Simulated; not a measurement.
# NbAs2 (C2/m): from the first guess to the electronic structure, part 2 of 4

What volume does NbAs2 (C2/m) take, and is it a metal or an insulator at this level? The pressure is brought towards zero step by step, and the electronic structure follows.

DFT r²SCAN, scalar-relativistic, plane waves, PAW (the target; the first runs use scalar-relativistic PBE). Earlier steps stand in the parts before.

**3. First run at r²SCAN**

File input.yaml:

```yaml
crystal:
  lattice:
    - [4.7158466719, -1.7070327249, -0.0024478636]
    - [4.7158466719, 1.7070327249, -0.0024478636]
    - [-3.8605267858, 0.0, 6.8549383643]
  atoms:
    - { symbol: Nb, position: [0.1569988347, 0.1569988347, 0.1959656108] }
    - { symbol: Nb, position: [0.8430011653, 0.8430011653, 0.8040343892] }
    - { symbol: As, position: [0.4054969599, 0.4054969599, 0.1068326298] }
    - { symbol: As, position: [0.5945030401, 0.5945030401, 0.8931673702] }
    - { symbol: As, position: [0.8586717663, 0.8586717663, 0.4716810506] }
    - { symbol: As, position: [0.1413282337, 0.1413282337, 0.5283189494] }
basis:
  ecutwfc: 500
  ecutrho_ratio: 4
kpoints:
  mp_grid: { grid: [10, 10, 4] }
hamiltonian:
  xc: r2scan
scf:
  occupations: { method: gaussian, width: 0.05 }
output:
  forces: true
  stress: true
  eigenvalues: true
relax:
  f_tol: 0.02
  max_steps: 40
  cell: { stress_tol: 0.2, fix: [volume] }
```

Run with:

```sh
> dft run input.yaml --threads 4 --pin off --max-ram 7168MiB --backend cpu --events-out ev --progress --plain --runs-dir out
```

The log of the run:

```text
Warning: RAYON_NUM_THREADS=4 ignored (pool sized by the plan → 4); use --threads N
Engine: dft, aarch64-unknown-linux-gnu
Pseudopotentials: kind: paw
Pseudopotential: Nb, paw, valence charge 13, recommended cutoff 500 eV (meta_gga), Nb.paw
Pseudopotential: As, paw, valence charge 15, recommended cutoff 500 eV (meta_gga), As.paw
Functional definition: r2SCAN
  parameter k0 = 0.174
  parameter k1 = 0.065
  parameter a1 = 4.9479
  exchange = r2scan_x(k0 = k0, k1 = k1, a1 = a1)
  correlation = r2scan_c
Crystal: 6 atoms, lattice volume = 110.334 Å³
Basis set: ecut = 500 eV, 2783 PW (Γ), exchange–correlation on 160×160×240 points (64 copies of the dense FFT grid, shifted against one another)
Bands: 52, of which v1, the nominal top of the filled ones, is band 43 counted from 1 (42 counted from 0)
Symmetry: 4 space group operations
Space group: C2/m (ITA 12), of the structure as read, at distance tolerance 4.8e-5 Å
k-points: 117 of 400
Non-local potential: Nb, projectors of the file, l = 0: 3, l = 1: 2, l = 2: 2, l = 3: 1
Non-local potential: As, projectors of the file, l = 0: 2, l = 1: 2, l = 2: 3, l = 3: 1
PAW form: soft (Blöchl's): semilocal exchange-correlation on the pseudo side does not see the compensation charge
PAW frozen core: Nb, regenerated for the run's functional (the file was generated under x = pbe(κ = 0.804, μ = 0.2195149727645171), c = pbe(β = 0.06672455060314922))
PAW frozen core: As, regenerated for the run's functional (the file was generated under x = pbe(κ = 0.804, μ = 0.2195149727645171), c = pbe(β = 0.06672455060314922))
PAW one-centre angular grid: Nb, 590 points (default); XC on 160 Gauss nodes
PAW one-centre angular grid: As, 590 points (default); XC on 160 Gauss nodes
Initial density: superposition of atomic densities (neutral atoms: chi_scale 0, normalization atom), corrected by the library's trained network
Initial wavefunctions: pseudopotential atomic-orbital guess
Functional: x = r2scan, c = r2scan; τ floored in thin density (d = 2e-4 eV/Å³)
SCF iter   1: F=—  HF=-28589.189236 eV  |F-HF|=—  |Δ(HF+E_count)|=         —  Δρ=1.24e-2  dr2=3.17e-1  dr2_τ=4.26e-2  ethr=1.77e-3  ⟨swp⟩=6.3  Hψ=20868  notcnv=0  defer=16
preconditioner: auto → Kerker (q_TF=auto, 2.617 Å⁻¹)  [metal: Δε(μ)=0.033 eV  Ē_g=8.100 eV  σ=0.050 eV  W_gap=0.35  n_scr=30 (ndim 8)  ℏωp=19.4 eV  f_vac=0.000  D(μ)=0.50/eV (n_scr^D=0)]
SCF iter   2: F=—  HF=-28589.212183 eV  |F-HF|=—  |Δ(HF+E_count)|=   2.29e-2  Δρ=4.98e-3  dr2=2.18e-2  dr2_τ=7.38e-3  ethr=3.68e-4  ⟨swp⟩=2.7  Hψ=10894  notcnv=0  defer=338
SCF iter   3: F=—  HF=-28589.218344 eV  |F-HF|=—  |Δ(HF+E_count)|=   6.16e-3  Δρ=2.57e-3  dr2=4.77e-3  dr2_τ=1.79e-4  ethr=2.54e-5  ⟨swp⟩=2.6  Hψ=9238  notcnv=0  defer=338
SCF iter   4: F=—  HF=-28589.220704 eV  |F-HF|=—  |Δ(HF+E_count)|=   2.36e-3  Δρ=7.25e-4  dr2=5.62e-4  dr2_τ=2.51e-5  ethr=5.55e-6  ⟨swp⟩=2.0  Hψ=7335  notcnv=0  defer=338
SCF iter   5: F=—  HF=-28589.220894 eV  |F-HF|=—  |Δ(HF+E_count)|=   1.90e-4  Δρ=2.12e-4  dr2=5.80e-5  dr2_τ=1.75e-6  ethr=6.53e-7  ⟨swp⟩=2.0  Hψ=8912  notcnv=0  defer=338
SCF iter   6: F=—  HF=-28589.220913 eV  |F-HF|=—  |Δ(HF+E_count)|=   1.83e-5  Δρ=5.50e-5  dr2=4.13e-6  dr2_τ=1.64e-7  ethr=6.74e-8  ⟨swp⟩=2.0  Hψ=7523  notcnv=0  defer=338
SCF iter   7: F=—  HF=-28589.220915 eV  |F-HF|=—  |Δ(HF+E_count)|=   2.18e-6  Δρ=1.19e-5  dr2=2.57e-7  dr2_τ=5.36e-9  ethr=4.80e-9  ⟨swp⟩=2.0  Hψ=8125  notcnv=0  defer=338
SCF iter   8: F=-28589.220915 eV  HF=-28589.220915 eV  |F-HF|=1.49e-8  |Δ(HF+E_count)|=   9.92e-8  Δρ=3.42e-6  dr2=1.58e-8  dr2_τ=6.65e-10  ethr=1.16e-10  ⟨swp⟩=9.1  Hψ=23042  notcnv=0
SCF 1 converged in 8 iterations: F = -28589.220915 eV  dr2 = 1.58e-8
relax step   1: F+E_penalty+E_count = -28589.22091500 eV  Δ(F+E_penalty+E_count) = +0.000e0 eV  max|allowed force component| = 1.209e-1 eV/Å  Δτ_max = 0.0000 Å  P = -1.521 GPa  Ω = 110.334 Å³  fix = [volume]  reactions: volume -1.521 GPa  (8 SCF iters, dr2 threshold 1.00e-7 eV, accepted)
Basis set: ecut = 500 eV, 2779 PW (Γ), exchange–correlation on 160×160×240 points (64 copies of the dense FFT grid, shifted against one another)
Initial density: handed on by an earlier stage of this run
Initial wavefunctions: those handed on with the density
iter 1 solved again at ethr=1.59e-5 eV; its pass at ethr=3.10e-3 eV (dr2=1.37e-2 eV) is discarded
SCF iter   1: F=—  HF=-28589.169216 eV  |F-HF|=—  |Δ(HF+E_count)|=         —  Δρ=2.86e-3  dr2=1.25e-2  dr2_τ=3.68e-2  ethr=1.59e-5  ⟨swp⟩=1.9  Hψ=27786  notcnv=0
preconditioner: auto → Resta (q_TF=auto, 2.617 Å⁻¹)  ε∞=6.8  [insulator: Δε(μ)=0.083 eV  Ē_g=8.047 eV  σ=0.050 eV  W_gap=0.66  n_scr=30 (ndim 8)  ℏωp=19.4 eV  f_vac=0.000  D(μ)=0.27/eV (n_scr^D=0)  ε∞_Penn≈6.8]
SCF iter   2: F=—  HF=-28589.198223 eV  |F-HF|=—  |Δ(HF+E_count)|=   2.90e-2  Δρ=1.73e-3  dr2=3.14e-3  dr2_τ=6.28e-5  ethr=1.46e-5  ⟨swp⟩=2.0  Hψ=12168  notcnv=0
SCF iter   3: F=—  HF=-28589.198184 eV  |F-HF|=—  |Δ(HF+E_count)|=   3.83e-5  Δρ=3.68e-4  dr2=1.39e-4  dr2_τ=1.62e-5  ethr=3.65e-6  ⟨swp⟩=3.0  Hψ=10960  notcnv=0
SCF iter   4: F=—  HF=-28589.198218 eV  |F-HF|=—  |Δ(HF+E_count)|=   3.36e-5  Δρ=1.30e-4  dr2=2.01e-5  dr2_τ=8.06e-7  ethr=1.62e-7  ⟨swp⟩=2.0  Hψ=10882  notcnv=0
SCF iter   5: F=—  HF=-28589.198221 eV  |F-HF|=—  |Δ(HF+E_count)|=   2.77e-6  Δρ=6.02e-5  dr2=4.00e-6  dr2_τ=2.11e-7  ethr=2.34e-8  ⟨swp⟩=2.0  Hψ=10882  notcnv=0
SCF iter   6: F=-28589.198223 eV  HF=-28589.198223 eV  |F-HF|=1.11e-7  |Δ(HF+E_count)|=   2.44e-6  Δρ=1.61e-5  dr2=3.14e-7  dr2_τ=1.30e-8  ethr=6.98e-10  ⟨swp⟩=3.8  Hψ=24434  notcnv=0
SCF 2 converged in 6 iterations: F = -28589.198223 eV  dr2 = 3.14e-7
relax step   2: F+E_penalty+E_count = -28589.19822339 eV  Δ(F+E_penalty+E_count) = +2.269e-2 eV  max|allowed force component| = 2.953e-1 eV/Å  Δτ_max = 0.0528 Å  P = -0.326 GPa  Ω = 110.334 Å³  fix = [volume]  (6 SCF iters, dr2 threshold 6.00e-7 eV, rejected (line search))
Basis set: ecut = 500 eV, 2787 PW (Γ), exchange–correlation on 160×160×240 points (64 copies of the dense FFT grid, shifted against one another)
iter 1 solved again at ethr=7.02e-6 eV; its pass at ethr=3.10e-3 eV (dr2=6.04e-3 eV) is discarded
SCF iter   1: F=—  HF=-28589.211914 eV  |F-HF|=—  |Δ(HF+E_count)|=         —  Δρ=2.03e-3  dr2=6.42e-3  dr2_τ=1.96e-2  ethr=7.02e-6  ⟨swp⟩=2.1  Hψ=29710  notcnv=0
preconditioner: auto → Resta (q_TF=auto, 2.617 Å⁻¹)  ε∞=6.8  [insulator: Δε(μ)=0.065 eV  Ē_g=8.010 eV  σ=0.050 eV  W_gap=0.58  n_scr=30 (ndim 8)  ℏωp=19.4 eV  f_vac=0.000  D(μ)=0.37/eV (n_scr^D=0)  ε∞_Penn≈6.8]
SCF iter   2: F=—  HF=-28589.226374 eV  |F-HF|=—  |Δ(HF+E_count)|=   1.45e-2  Δρ=1.23e-3  dr2=1.60e-3  dr2_τ=3.33e-5  ethr=7.02e-6  ⟨swp⟩=2.0  Hψ=11951  notcnv=0
preconditioner: auto → Kerker (q_TF=auto, 2.617 Å⁻¹)  [metal: Δε(μ)=0.052 eV  Ē_g=8.012 eV  σ=0.050 eV  W_gap=0.48  n_scr=30 (ndim 8)  ℏωp=19.4 eV  f_vac=0.000  D(μ)=0.38/eV (n_scr^D=0)]
SCF iter   3: F=—  HF=-28589.226326 eV  |F-HF|=—  |Δ(HF+E_count)|=   4.82e-5  Δρ=2.84e-4  dr2=9.73e-5  dr2_τ=1.26e-5  ethr=1.86e-6  ⟨swp⟩=3.0  Hψ=10788  notcnv=0
SCF iter   4: F=—  HF=-28589.226358 eV  |F-HF|=—  |Δ(HF+E_count)|=   3.23e-5  Δρ=1.18e-4  dr2=3.33e-5  dr2_τ=8.41e-7  ethr=1.13e-7  ⟨swp⟩=2.0  Hψ=10882  notcnv=0
SCF iter   5: F=—  HF=-28589.226357 eV  |F-HF|=—  |Δ(HF+E_count)|=   6.54e-7  Δρ=5.21e-5  dr2=4.31e-6  dr2_τ=2.87e-7  ethr=3.87e-8  ⟨swp⟩=2.0  Hψ=10880  notcnv=0
SCF iter   6: F=—  HF=-28589.226344 eV  |F-HF|=—  |Δ(HF+E_count)|=   1.38e-5  Δρ=1.79e-5  dr2=4.17e-7  dr2_τ=9.35e-9  ethr=5.02e-9  ⟨swp⟩=2.0  Hψ=10882  notcnv=0
SCF iter   7: F=—  HF=-28589.226344 eV  |F-HF|=—  |Δ(HF+E_count)|=   1.70e-7  Δρ=4.87e-6  dr2=3.79e-8  dr2_τ=9.48e-10  ethr=4.85e-10  ⟨swp⟩=2.0  Hψ=9712  notcnv=0
SCF iter   8: F=—  HF=-28589.226344 eV  |F-HF|=—  |Δ(HF+E_count)|=   2.54e-9  Δρ=2.46e-6  dr2=8.89e-9  dr2_τ=3.23e-10  ethr=4.41e-11  ⟨swp⟩=2.0  Hψ=9713  notcnv=0
SCF iter   9: F=—  HF=-28589.226344 eV  |F-HF|=—  |Δ(HF+E_count)|=  5.53e-10  Δρ=1.07e-6  dr2=1.59e-9  dr2_τ=6.75e-11  ethr=1.03e-11  ⟨swp⟩=2.0  Hψ=9712  notcnv=0
SCF iter  10: F=-28589.226344 eV  HF=-28589.226344 eV  |F-HF|=0.00e0  |Δ(HF+E_count)|=  6.77e-10  Δρ=2.69e-7  dr2=1.18e-10  dr2_τ=2.01e-11  ethr=1.12e-12  ⟨swp⟩=4.0  Hψ=18358  notcnv=0
SCF 3 converged in 10 iterations: F = -28589.226344 eV  dr2 = 1.18e-10
relax step   3: F+E_penalty+E_count = -28589.22634383 eV  Δ(F+E_penalty+E_count) = -5.429e-3 eV  max|allowed force component| = 9.185e-2 eV/Å  Δτ_max = 0.0158 Å  P = -1.193 GPa  Ω = 110.334 Å³  energy of the carried Pulay correction = -4.934e-18 eV  fix = [volume]  reactions: volume -1.193 GPa  (10 SCF iters, accepted)
iter 1 solved again at ethr=1.09e-7 eV; its pass at ethr=3.10e-3 eV (dr2=9.40e-5 eV) is discarded
SCF iter   1: F=—  HF=-28589.226646 eV  |F-HF|=—  |Δ(HF+E_count)|=         —  Δρ=2.09e-4  dr2=9.34e-5  dr2_τ=1.88e-4  ethr=1.09e-7  ⟨swp⟩=2.0  Hψ=23030  notcnv=0
preconditioner: auto → Kerker (q_TF=auto, 2.617 Å⁻¹)  [metal: Δε(μ)=0.050 eV  Ē_g=8.012 eV  σ=0.050 eV  W_gap=0.45  n_scr=30 (ndim 8)  ℏωp=19.4 eV  f_vac=0.000  D(μ)=0.36/eV (n_scr^D=0)]
SCF iter   2: F=—  HF=-28589.226774 eV  |F-HF|=—  |Δ(HF+E_count)|=   1.28e-4  Δρ=1.28e-4  dr2=2.95e-5  dr2_τ=6.63e-7  ethr=1.09e-7  ⟨swp⟩=2.0  Hψ=8487  notcnv=0
SCF iter   3: F=—  HF=-28589.226774 eV  |F-HF|=—  |Δ(HF+E_count)|=   3.62e-7  Δρ=3.46e-5  dr2=4.10e-6  dr2_τ=2.93e-7  ethr=3.43e-8  ⟨swp⟩=2.7  Hψ=10451  notcnv=0
SCF iter   4: F=-28589.226773 eV  HF=-28589.226773 eV  |F-HF|=6.81e-8  |Δ(HF+E_count)|=   4.44e-7  Δρ=1.42e-5  dr2=2.64e-7  dr2_τ=9.11e-9  ethr=6.13e-10  ⟨swp⟩=2.8  Hψ=23206  notcnv=0
SCF 4 converged in 4 iterations: F = -28589.226773 eV  dr2 = 2.64e-7
relax step   4: F+E_penalty+E_count = -28589.22677309 eV  Δ(F+E_penalty+E_count) = -4.293e-4 eV  max|allowed force component| = 4.837e-2 eV/Å  Δτ_max = 0.0029 Å  P = -1.192 GPa  Ω = 110.334 Å³  energy of the carried Pulay correction = -1.974e-17 eV  fix = [volume]  reactions: volume -1.192 GPa  (4 SCF iters, dr2 threshold 5.27e-7 eV, accepted)
iter 1 solved again at ethr=1.08e-7 eV; its pass at ethr=3.10e-3 eV (dr2=9.29e-5 eV) is discarded
SCF iter   1: F=—  HF=-28589.226819 eV  |F-HF|=—  |Δ(HF+E_count)|=         —  Δρ=2.11e-4  dr2=9.30e-5  dr2_τ=1.26e-4  ethr=1.08e-7  ⟨swp⟩=2.0  Hψ=21850  notcnv=0
preconditioner: auto → Kerker (q_TF=auto, 2.617 Å⁻¹)  [metal: Δε(μ)=0.054 eV  Ē_g=8.011 eV  σ=0.050 eV  W_gap=0.47  n_scr=30 (ndim 8)  ℏωp=19.4 eV  f_vac=0.000  D(μ)=0.34/eV (n_scr^D=0)]
SCF iter   2: F=—  HF=-28589.226925 eV  |F-HF|=—  |Δ(HF+E_count)|=   1.06e-4  Δρ=1.30e-4  dr2=3.42e-5  dr2_τ=5.90e-7  ethr=1.08e-7  ⟨swp⟩=2.0  Hψ=7843  notcnv=0
SCF iter   3: F=—  HF=-28589.226924 eV  |F-HF|=—  |Δ(HF+E_count)|=   9.22e-7  Δρ=3.41e-5  dr2=4.06e-6  dr2_τ=3.71e-7  ethr=3.98e-8  ⟨swp⟩=2.1  Hψ=7334  notcnv=0
SCF iter   4: F=—  HF=-28589.226924 eV  |F-HF|=—  |Δ(HF+E_count)|=   2.96e-7  Δρ=1.61e-5  dr2=2.89e-7  dr2_τ=7.05e-9  ethr=4.72e-9  ⟨swp⟩=2.0  Hψ=10872  notcnv=0
SCF iter   5: F=-28589.226924 eV  HF=-28589.226924 eV  |F-HF|=2.64e-8  |Δ(HF+E_count)|=   6.15e-8  Δρ=8.04e-6  dr2=1.16e-7  dr2_τ=1.36e-9  ethr=1.70e-10  ⟨swp⟩=4.3  Hψ=18880  notcnv=0
SCF 5 converged in 5 iterations: F = -28589.226924 eV  dr2 = 1.16e-7
relax step   5: F+E_penalty+E_count = -28589.22692409 eV  Δ(F+E_penalty+E_count) = -1.510e-4 eV  max|allowed force component| = 2.752e-3 eV/Å  Δτ_max = 0.0033 Å  P = -1.218 GPa  Ω = 110.334 Å³  energy of the carried Pulay correction = -4.934e-18 eV  fix = [volume]  reactions: volume -1.218 GPa  (5 SCF iters, dr2 threshold 1.46e-7 eV, accepted)
Initial wavefunctions: pseudopotential atomic-orbital guess (no wavefunctions were taken with the density)
iter 1 solved again at ethr=8.58e-8 eV; its pass at ethr=3.10e-3 eV (dr2=7.38e-5 eV) is discarded
SCF iter   1: F=—  HF=-28589.226938 eV  |F-HF|=—  |Δ(HF+E_count)|=         —  Δρ=1.71e-5  dr2=1.30e-7  dr2_τ=1.68e-7  ethr=8.58e-8  ⟨swp⟩=3.9  Hψ=38578  notcnv=0
preconditioner: auto → Kerker (q_TF=auto, 2.617 Å⁻¹)  [metal: Δε(μ)=0.055 eV  Ē_g=8.010 eV  σ=0.050 eV  W_gap=0.49  n_scr=30 (ndim 8)  ℏωp=19.4 eV  f_vac=0.000  D(μ)=0.34/eV (n_scr^D=0)]
SCF iter   2: F=—  HF=-28589.226923 eV  |F-HF|=—  |Δ(HF+E_count)|=   1.46e-5  Δρ=9.63e-6  dr2=6.70e-8  dr2_τ=1.40e-8  ethr=1.51e-10  ⟨swp⟩=2.0  Hψ=7938  notcnv=0
SCF iter   3: F=—  HF=-28589.226923 eV  |F-HF|=—  |Δ(HF+E_count)|=   3.04e-7  Δρ=2.24e-6  dr2=1.60e-8  dr2_τ=5.33e-10  ethr=7.79e-11  ⟨swp⟩=2.0  Hψ=7836  notcnv=0
SCF iter   4: F=—  HF=-28589.226923 eV  |F-HF|=—  |Δ(HF+E_count)|=   1.22e-8  Δρ=1.76e-6  dr2=1.68e-9  dr2_τ=5.83e-10  ethr=1.87e-11  ⟨swp⟩=2.0  Hψ=10882  notcnv=0
SCF iter   5: F=-28589.226923 eV  HF=-28589.226923 eV  |F-HF|=2.91e-11  |Δ(HF+E_count)|=   1.34e-8  Δρ=2.70e-7  dr2=1.30e-10  dr2_τ=1.37e-11  ethr=1.12e-12  ⟨swp⟩=4.3  Hψ=19075  notcnv=0
SCF 6 converged in 5 iterations: F = -28589.226923 eV  dr2 = 1.30e-10
relax step   6: F+E_penalty+E_count = -28589.22692323 eV  Δ(F+E_penalty+E_count) = +8.648e-7 eV  max|allowed force component| = 2.719e-3 eV/Å  Δτ_max = 0.0000 Å  P = -1.218 GPa  Ω = 110.334 Å³  fix = [volume]  reactions: volume -1.218 GPa  stress off target by 2.35e-2 GPa on what of the cell is left free  SCF on the basis re-selected at this cell (its energy is not comparable with the rows above)  (5 SCF iters)
basis re-selected at this cell: Δ(F+E_penalty+E_count) = +8.648e-7 eV, ΔP = -0.000 GPa vs the last step (what re-selecting the basis moved, of the pressure what is left beyond the Pulay correction that the steps carried, after the strain that the cell walked since its last selection, with what the two solves' SCF thresholds leave and, on support functions, any second-order correction that the steps lacked; it is no measure of the basis error at this ecutwfc). This SCF's stress stands 2.35e-2 GPa from its target on what of the cell is left free (relax.cell.stress_tol is 2.00e-1 GPa) and its largest allowed force component is 2.72e-3 eV/Å (relax.f_tol is 2.00e-2 eV/Å): within both
SCF converged after 5 iterations
Free energy (F): -28589.226923 eV
Harris-Foulkes:  -28589.226923 eV  (|F-HF|=2.91e-11)
Internal energy: -28589.226497 eV  (E = F + TS)
E sigma→0 (E₀):  -28589.226710 eV
Entropy (-TS):   -0.000427 eV (-0.071 meV/atom)
Fermi energy:    14.181137 eV
--- Per-component energies (eV) ---
  E_band       = -996.328851
  E_kinetic    = 1200.716506
  E_local      = -7483.613848  (includes V_loc(G=0)·N_el)
  E_nonlocal   = -2441.558844
  E_hartree    = 3915.886566
  E_xc         = -638.324292
  E_vxc        = -813.179893  (∫ρ·V_xc dr)
  E_paw        = -13572.091196  (= ΣΔE_a)
  E_vpaw       = 662.641835  (= ΣTr[D̂ρ^β])
  E_aug_tail   = -0.000015  (compensation charges beyond the density's cutoff)
  E_vtau       = 46.892146  (kinetic-family band-sum trace: ∫τ·v_τ [+ j·A + Jᵃ·Aᵃ] dr)
  E_ewald      = -9564.026882
  E_core_change = -6.214492  (= ΣΔE_core)
  E_smearing   = -0.000427  (= −TS)
  E_closure    = 0.000000  (closes the sum)
  Σ components = -28589.226923   (vs F -28589.226923, Δ=0.00e0)
--- Forces (eV/Å), atoms counted from 1 ---
  atom   1  Nb     0.00271889     0.00000000    -0.00078590
  atom   2  Nb    -0.00271889    -0.00000000     0.00078590
  atom   3  As    -0.00028925     0.00000000     0.00235676
  atom   4  As     0.00028925    -0.00000000    -0.00235676
  atom   5  As    -0.00121931     0.00000000    -0.00072705
  atom   6  As     0.00121931    -0.00000000     0.00072705
  max |Σ_I F_I| component: 1.08e-19 eV/Å
--- Stress (GPa, compression-positive) ---
       -1.241533      -0.000000       0.002081
       -0.000000      -1.210430      -0.000000
        0.002081      -0.000000      -1.202511
  P = ⅓ Tr σ = -1.2182 GPa (-12.182 kbar)
--- Band table (eV; the first three rows and the last of 117) ---
  k-point 0: bands = ["-42.7296", "-42.7006", "-22.2284", "-22.1657", "-22.1611", "-22.1444", "-22.1141", "-22.0804", "-22.0648", "-22.0647", "-22.0576", "-22.0345", "-21.8871", "-21.8740", "-21.8706", "-21.8667", "-21.8574", "-21.8457", "-21.8446", "-21.8440", "-21.8368", "-21.8220", "-18.2413", "-18.1150", "-18.0869", "-18.0222", "-17.9929", "-17.9164", "-0.0991", "1.7818", "3.7400", "5.3291", "8.0686", "8.9491", "9.3410", "11.4506", "12.0785", "12.2572", "12.2797", "12.3751", "13.0493", "13.1689", "13.8772", "15.0041", "15.4925", "16.0177", "17.0622", "17.3434", "17.7391", "18.0109", "18.9091", "19.3638"]
  k-point 1: bands = ["-42.7294", "-42.7007", "-22.2284", "-22.1657", "-22.1611", "-22.1445", "-22.1142", "-22.0804", "-22.0648", "-22.0647", "-22.0576", "-22.0345", "-21.8871", "-21.8740", "-21.8705", "-21.8667", "-21.8574", "-21.8457", "-21.8446", "-21.8439", "-21.8368", "-21.8220", "-18.2323", "-18.1200", "-18.0852", "-18.0235", "-17.9915", "-17.9225", "0.0652", "1.4223", "3.8972", "5.3416", "8.2423", "9.1864", "9.3741", "11.4024", "11.5828", "11.9385", "12.4389", "12.4752", "13.2254", "13.2525", "13.4874", "15.0498", "15.7167", "15.8106", "17.0280", "17.0887", "17.7421", "18.0516", "18.9290", "19.3806"]
  k-point 2: bands = ["-42.7292", "-42.7009", "-22.2284", "-22.1657", "-22.1611", "-22.1446", "-22.1142", "-22.0804", "-22.0649", "-22.0648", "-22.0576", "-22.0345", "-21.8870", "-21.8740", "-21.8705", "-21.8667", "-21.8574", "-21.8457", "-21.8446", "-21.8439", "-21.8367", "-21.8221", "-18.2221", "-18.1259", "-18.0835", "-18.0248", "-17.9903", "-17.9288", "0.3430", "0.9853", "4.0140", "5.3500", "8.5868", "9.0232", "9.8894", "10.5786", "11.9287", "12.0208", "12.1684", "12.3140", "12.8221", "13.6194", "13.9085", "14.1310", "16.1834", "16.4520", "16.5026", "17.0030", "17.4127", "17.9993", "19.0156", "19.1327"]
  k-point 116: bands = ["-42.7292", "-42.7007", "-22.2372", "-22.2023", "-22.1336", "-22.1236", "-22.1032", "-22.0956", "-22.0692", "-22.0609", "-22.0468", "-22.0425", "-21.8836", "-21.8765", "-21.8705", "-21.8678", "-21.8554", "-21.8490", "-21.8460", "-21.8457", "-21.8316", "-21.8210", "-18.2393", "-18.1393", "-18.0812", "-18.0260", "-17.9933", "-17.9179", "1.6053", "1.6141", "2.7963", "3.0484", "8.3922", "8.6028", "11.7154", "12.1113", "12.1402", "12.2833", "12.4829", "13.1830", "13.3647", "13.4913", "14.1739", "14.7275", "15.4171", "15.7018", "16.1606", "17.2219", "17.2873", "17.3203", "18.0666", "18.7071"]
--- Relaxed structure (5 steps of the walk, 4 accepted, 1 SCFs on fresh bases) ---
  F+E_penalty+E_count = -28589.22692323 eV   max|allowed force component| = 2.719e-3 eV/Å   (the final SCF, on the basis selected at the relaxed cell)
  cell:  # Å, volume = 110.3337 Å³
    - [4.698437243412362, -1.715060306642308, -0.009923530553499059]
    - [4.698437243412362, 1.715060306642308, -0.009923530553499059]
    - [-3.8571418763042726, -1.3346137953735945e-20, 6.854278759077159]
  atoms:
    - { symbol: Nb, position: [0.1572445953541775, 0.1572445953541775, 0.1965580546215159] }
    - { symbol: Nb, position: [0.8427554046458225, 0.8427554046458225, 0.803441945378484] }
    - { symbol: As, position: [0.40515759350000613, 0.40515759350000613, 0.10444147422564898] }
    - { symbol: As, position: [0.594842406499994, 0.594842406499994, 0.8955585257743511] }
    - { symbol: As, position: [0.8592826068750141, 0.8592826068750141, 0.47128387490798807] }
    - { symbol: As, position: [0.14071739312498593, 0.14071739312498593, 0.528716125092012] }
```

Wall time 1.9 min (4 threads of Arm Neoverse V1, shared host); peak memory 1.3 GiB.

Step by step:

| step | energy from step 1 (meV/atom) | largest force component (eV/Å) | pressure (GPa) | volume (Å³/atom) |
| --- | --- | --- | --- | --- |
| 1 | 0.0 | 0.121 | -1.52 | 18.389 |
| 2 | 3.8 | 0.295 | -0.33 | 18.389 |
| 3 | -0.9 | 0.092 | -1.19 | 18.389 |
| 4 | -1.0 | 0.048 | -1.19 | 18.389 |
| 5 | -1.0 | 0.003 | -1.22 | 18.389 |
| 6 | -1.0 | 0.003 | -1.22 | 18.389 |

Step 1 is the start. Step 2 was tried and not accepted. Step 6 repeats the geometry before it on a plane-wave basis chosen anew for the final cell, which leaves the energy as it was. The run keeps the 4 symmetry operations that it found, so it can't reach a distortion that breaks them.

Read off: volume 18.389 Å³/atom, pressure -1.22 GPa, no gap.

(Continued in part 3 of 4.)
